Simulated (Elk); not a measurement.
AlInSb2:

```
Sb In Al
1.0
     4.50617    0.00000    0.00000
     0.00000    4.50617    0.00000
     0.00000    0.00000    6.34882
Sb In Al
2 1 1
Direct
  0.50000 0.00000 0.76663
  0.00000 0.50000 0.23337
  0.50000 0.50000 0.50000
  0.00000 0.00000 0.00000
```

The cell comes from a database or a generator and needn't be the stable form of this composition.

Base run:

```yaml
Program: Elk 11.2.3 (patched build)
Functional: LDA
Potentials_or_basis: APW+lo
rgkmax: 8
k_mesh: 6 × 6 × 4
Occupations: fermi-dirac, width 0.05 eV
Spin: no spin polarisation
```

Its results: band gap on the k mesh 0.25 eV, direct.

Question: The run is repeated on the same cell with these changes: functional from LDA to PBEsol. What comes out?

Answer: Band gap on the k mesh 0.39 eV, direct.

Caveats: spin-orbit coupling is left out, which moves the levels of the heavy elements.

Not every run made on this cell is shown here.

Wall time of the runs with 4 atoms in the input: LDA band structure, 93 s; PBEsol band structure, 96 s. They ran on 4 threads of Arm Neoverse V2. The times give a sense of scale, and aren't a controlled comparison. The hosts were shared with other jobs, which can slow a run.
